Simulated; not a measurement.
# FH₃O₃Ti: single points with varied inputs, part 2 of 2

Gaussian basis; the settings change from run to run. Earlier steps stand in the parts before.

## (7) revPBE/STO-3G

Set apart from the defaults: atoms shaken by 0.15 Å, a grid of angular degree 47, D4 dispersion, the search for lower states set to light.

in.yaml

```yaml
crystal:
  periodic: [false, false, false]
  atoms:
    - {symbol: O, position_ang: [-1.185325, 1.166615, 0.578510]}
    - {symbol: Ti, position_ang: [0.330227, 0.131326, -0.253387]}
    - {symbol: O, position_ang: [1.510084, -0.190179, 0.870230]}
    - {symbol: O, position_ang: [-0.651867, -1.253962, -0.832617]}
    - {symbol: F, position_ang: [0.429028, 0.992210, -1.753894]}
    - {symbol: H, position_ang: [-1.698354, 1.854852, 0.737663]}
    - {symbol: H, position_ang: [2.446033, -1.110490, 0.921218]}
    - {symbol: H, position_ang: [-1.332581, -2.063770, -0.236519]}
basis:
  gaussian: {orbitals: STO-3G, final_grid: {core_spheres: 20, valence_spheres: 16, degree: 47}}
hamiltonian: {xc: {name: revPBE}, dispersion: d4}
scf: {lower_state_search: light}
output: {forces: true}
```

On the command line:

```console
dft run in.yaml --threads 4 --pin off --events-out ev --progress --plain --max-ram 10444MiB
```

The program printed:

```text
Functional definition: revPBE
  name "revPBE"
  cite "Zhang & Yang, Phys. Rev. Lett. 80, 890 (1998) doi:10.1103/PhysRevLett.80.890"
  cite "Perdew, Burke & Ernzerhof, Phys. Rev. Lett. 77, 3865 (1996) doi:10.1103/PhysRevLett.77.3865"
  parameter kappa = 1.245
  parameter beta = 0.06672455060314922
  exchange = pbe_x(kappa = kappa, mu = beta*pi^2/3)
  correlation = pbe_c(beta = beta)
573 factors; integrals over basis functions are off by at most 1.1e-4 eV
mean field evaluation 1: about -31655.4841 eV, gradient 3.0e1 eV
mean field evaluation 2: about -31547.6560 eV, gradient 1.8e2 eV
mean field evaluation 4: about -31658.4228 eV, gradient 5.9e0 eV
mean field evaluation 8: about -31658.5310 eV, gradient 1.4e-1 eV
mean field evaluation 16: about -31658.4171 eV, gradient 3.7e-5 eV
mean field -31658.41714451 eV, -1163.4253712149 hartree, gradient 3.6e-5 eV, S^2 0.000000; 0 other end points of the search recorded, 0 dependent functions left out
the calculation of the forces begins
reference -31658.41717558 eV, -1163.4253723565 hartree; 29, 29 occupied and 12, 12 virtual orbitals, 573 factors
Total energy: -31658.85745119 eV, -1163.4415521870 hartree
Atom 0 at    -1.185325     1.166615     0.578510 Å, force    11.041221   -12.376044    -3.508770 eV/Å
Atom 1 at     0.330227     0.131326    -0.253387 Å, force   -12.027953     5.026176    -1.780552 eV/Å
Atom 2 at     1.510084    -0.190179     0.870230 Å, force     8.996322    -5.617852     3.941450 eV/Å
Atom 3 at    -0.651867    -1.253962    -0.832617 Å, force    -2.283966    -3.697732     2.182798 eV/Å
Atom 4 at     0.429028     0.992210    -1.753894 Å, force     1.149173    -0.153327    -0.204351 eV/Å
Atom 5 at    -1.698354     1.854852     0.737663 Å, force    -5.944036     9.003920     1.650823 eV/Å
Atom 6 at     2.446033    -1.110490     0.921218 Å, force    -4.002043     4.284701     0.027380 eV/Å
Atom 7 at    -1.332581    -2.063770    -0.236519 Å, force     3.071283     3.530159    -2.308778 eV/Å
Dipole moment:     0.252409    -0.239369     0.160872 e Å
```

Wall time 0.95 s (4 threads of Arm Neoverse V2, shared host).

Largest force 16.952 eV/Å, dipole 1.84 D.

## (8) wPBEh/def2-SVP

in.yaml

```yaml
crystal:
  periodic: [false, false, false]
  atoms:
    - {symbol: O, position_ang: [-1.050692, 1.092064, 0.726907]}
    - {symbol: Ti, position_ang: [0.157042, 0.169850, -0.215297]}
    - {symbol: O, position_ang: [1.652967, 0.019133, 0.761250]}
    - {symbol: O, position_ang: [-0.462689, -1.459931, -0.611926]}
    - {symbol: F, position_ang: [0.491831, 1.019329, -1.729645]}
    - {symbol: H, position_ang: [-1.681859, 1.776027, 0.500603]}
    - {symbol: H, position_ang: [2.239036, -0.728357, 0.887705]}
    - {symbol: H, position_ang: [-1.253436, -1.945115, -0.375297]}
basis:
  gaussian: {orbitals: def2-SVP}
hamiltonian: {xc: {name: wPBEh}}
```

The command is unchanged.

The program printed:

```text
Functional definition: wPBEh
  name "wPBEh"
  cite "Heyd, Scuseria & Ernzerhof, J. Chem. Phys. 118, 8207 (2003) doi:10.1063/1.1564060"
  cite "Krukau, Vydrov, Izmaylov & Scuseria, J. Chem. Phys. 125, 224106 (2006) doi:10.1063/1.2404663"
  cite "Heyd & Scuseria, J. Chem. Phys. 120, 7274 (2004) doi:10.1063/1.1668634"
  cite "Ernzerhof & Perdew, J. Chem. Phys. 109, 3313 (1998) doi:10.1063/1.476928"
  cite "Perdew, Burke & Ernzerhof, Phys. Rev. Lett. 77, 3865 (1996) doi:10.1103/PhysRevLett.77.3865"
  parent pbe
  parameter a = 0.25
  parameter omega = 0.11/bohr
  exchange = wpbe_x - a*pbe_x_sr(omega) + a*exact_x_sr(omega)
  correlation = pbe_c
1019 factors; integrals over basis functions are off by at most 9.2e-4 eV
86 factors; integrals over basis functions are off by at most 5.7e-7 eV
mean field evaluation 1: about -31988.2052 eV, gradient 9.8e1 eV
mean field evaluation 2: about -31611.5415 eV, gradient 4.5e2 eV
mean field evaluation 4: about -32003.7559 eV, gradient 2.6e1 eV
mean field evaluation 8: about -32005.1645 eV, gradient 4.8e-1 eV
mean field evaluation 16: about -32005.3167 eV, gradient 3.2e-4 eV
mean field -32005.31674386 eV, -1176.1736963542 hartree, gradient 1.5e-5 eV, S^2 0.000000; 0 other end points of the search recorded, 0 dependent functions left out
reference -32005.31685325 eV, -1176.1737003738 hartree; 29, 29 occupied and 73, 73 virtual orbitals, 1019 factors
Total energy: -32005.31685325 eV, -1176.1737003738 hartree
```

Wall time 1.4 s (4 threads of Arm Neoverse V2, shared host).

## (9) B2GP-PLYP/cc-pVTZ-DK

This run has high accuracy.

in.yaml: that of step 8 with these lines changed.

```diff
@@ -12,3 +12,5 @@
 basis:
-  gaussian: {orbitals: def2-SVP}
-hamiltonian: {xc: {name: wPBEh}}
+  gaussian: {orbitals: cc-pVTZ-DK}
+hamiltonian: {xc: {name: B2GP-PLYP}}
+accuracy: high
+output: {forces: true}
```

Launched as before.

The program printed:

```text
Functional definition: B2GP-PLYP
  name "B2GP-PLYP"
  cite "Karton, Tarnopolsky, Lamère, Schatz & Martin, J. Phys. Chem. A 112, 12868 (2008) doi:10.1021/jp801805p"
  cite "Becke, Phys. Rev. A 38, 3098 (1988) doi:10.1103/PhysRevA.38.3098"
  cite "Lee, Yang & Parr, Phys. Rev. B 37, 785 (1988) doi:10.1103/PhysRevB.37.785"
  parameter a = 0.65
  parameter c = 0.36
  exchange = (1 - a)*b88_x + a*exact_x
  correlation = (1 - c)*lyp_c + c*(mp2_os + mp2_ss)
4119 factors; integrals over basis functions are off by at most 1.9e-8 eV
mean field evaluation 1: about -32115.6761 eV, gradient 9.1e1 eV
mean field evaluation 2: about -32115.7359 eV, gradient 9.1e1 eV
mean field evaluation 4: about -32127.9922 eV, gradient 2.4e1 eV
mean field evaluation 8: about -32128.9036 eV, gradient 8.7e-1 eV
mean field evaluation 16: about -32128.9054 eV, gradient 1.5e-3 eV
mean field -32128.90537587 eV, -1180.7154948088 hartree, gradient 5.0e-8 eV, S^2 0.000000; 0 other end points of the search recorded, 0 dependent functions left out
9 core orbitals not correlated: weight in the atoms' cores, before any rotation towards them, 1.000 or more for the frozen orbitals, at most 0.000 for the correlated occupied ones
reference -32128.90539905 eV, -1180.7154956607 hartree; 20, 20 occupied and 201, 201 virtual orbitals, 4119 factors
second order -45.02355684 eV of doubles, -0.00000000 eV of singles
the calculation of the forces begins
mean field evaluation 32: about -32128.9054 eV, gradient 5.0e-8 eV
Total energy: -32145.11387951 eV, -1181.3111463312 hartree
Relativity: scalar
Atom 0 at    -1.050692     1.092064     0.726907 Å, force    -0.108786     0.119799     0.108846 eV/Å
Atom 1 at     0.157042     0.169850    -0.215297 Å, force    -0.041044    -0.006833    -0.037474 eV/Å
Atom 2 at     1.652967     0.019133     0.761250 Å, force     0.175433    -0.024986     0.122619 eV/Å
Atom 3 at    -0.462689    -1.459931    -0.611926 Å, force    -0.077621    -0.163736    -0.047983 eV/Å
Atom 4 at     0.491831     1.019329    -1.729645 Å, force     0.033784     0.062809    -0.128579 eV/Å
Atom 5 at    -1.681859     1.776027     0.500603 Å, force     0.017862    -0.031460    -0.003797 eV/Å
Atom 6 at     2.239036    -0.728357     0.887705 Å, force    -0.028844     0.024508    -0.011489 eV/Å
Atom 7 at    -1.253436    -1.945115    -0.375297 Å, force     0.029215     0.019899    -0.002143 eV/Å
Dipole moment:    -0.336043    -0.272146     0.203896 e Å
```

It took 57 s on 4 threads of Arm Neoverse V2, shared host; peak memory 1.7 GiB.

Largest force 0.215 eV/Å, dipole 2.30 D.

## (10) revPBE0/def2-TZVP

in.yaml: that of step 9 with these lines changed.

```diff
@@ -12,5 +12,3 @@
 basis:
-  gaussian: {orbitals: cc-pVTZ-DK}
-hamiltonian: {xc: {name: B2GP-PLYP}}
-accuracy: high
-output: {forces: true}
+  gaussian: {orbitals: def2-TZVP}
+hamiltonian: {xc: {name: revPBE0}}
```

Launched as before.

The program printed:

```text
Functional definition: revPBE0
  name "revPBE0"
  cite "Zhang & Yang, Phys. Rev. Lett. 80, 890 (1998) doi:10.1103/PhysRevLett.80.890"
  cite "Adamo & Barone, J. Chem. Phys. 110, 6158 (1999) doi:10.1063/1.478522"
  cite "Perdew, Burke & Ernzerhof, Phys. Rev. Lett. 77, 3865 (1996) doi:10.1103/PhysRevLett.77.3865"
  parameter a = 0.25
  parameter kappa = 1.245
  parameter beta = 0.06672455060314922
  exchange = (1 - a)*pbe_x(kappa = kappa, mu = beta*pi^2/3) + a*exact_x
  correlation = pbe_c(beta = beta)
1207 factors; their error is unknown
mean field evaluation 1: about -32007.9759 eV, gradient 1.0e2 eV
mean field evaluation 2: about -31739.0983 eV, gradient 4.7e2 eV
mean field evaluation 4: about -32023.9853 eV, gradient 2.1e1 eV
mean field evaluation 8: about -32024.7879 eV, gradient 2.3e-1 eV
mean field evaluation 16: about -32024.9337 eV, gradient 1.2e-4 eV
mean field -32024.93366868 eV, -1176.8946050441 hartree, gradient 3.9e-5 eV, S^2 0.000000; 0 other end points of the search recorded, 0 dependent functions left out
reference -32024.93371626 eV, -1176.8946067929 hartree; 29, 29 occupied and 158, 158 virtual orbitals, 1207 factors
Total energy: -32024.93371626 eV, -1176.8946067929 hartree
```

Run time: 1.9 s. Hardware: 4 threads of Arm Neoverse V2, shared host; peak memory 0.33 GiB.

## (11) All runs side by side

```csv
level,charge,multiplicity,geometry,functions,energy (eV),time
PBE0/6-31G*,0,1,relaxed,102,-32011.641,4.6 s
r2SCANh/aug-cc-pVDZ,-1,2,relaxed,178,-32025.235,63 s
BHLYP/cc-pVTZ,0,1,relaxed,230,-32027.672,15 s
B2PLYP/6-31G*,0,1,shaken,102,-32009.475,4.5 s
revPBE/6-31G,0,1,shaken,71,-32019.402,0.7 s
revPBE/STO-3G,0,1,shaken,41,-31658.857,0.95 s
wPBEh/def2-SVP,0,1,relaxed,102,-32005.317,1.4 s
B2GP-PLYP/cc-pVTZ-DK,0,1,relaxed,230,-32145.114,57 s
revPBE0/def2-TZVP,0,1,relaxed,187,-32024.934,1.9 s
```

## (12) Results

What follows sums up all 2 parts.

| quantity | value |
| --- | --- |
| runs | 9 |
| quickest | revPBE/6-31G, 0.7 s |
| slowest | r2SCANh/aug-cc-pVDZ, 63 s |
| spread of total energies, same state and geometry | 139.8 eV |
| dipole, same state and geometry | 2.30 to 2.32 D |

In words: r2SCANh/aug-cc-pVDZ took 90 times as long as revPBE/6-31G. The jobs differ in tasks and options as well as level. The totals spread over 140 eV; they can't be compared across methods or bases. Some of these runs are scalar-relativistic and others not, which shifts the totals of all-electron atoms past neon by eV; core potentials, where a basis has them, take the core out of the total altogether. At the PBE0-D4/def2-TZVP geometry and in the same state, runs without warnings or point charges leave forces up to 0.56 eV/Å (PBE0/6-31G*), against 19.9 eV/Å where the atoms were moved.
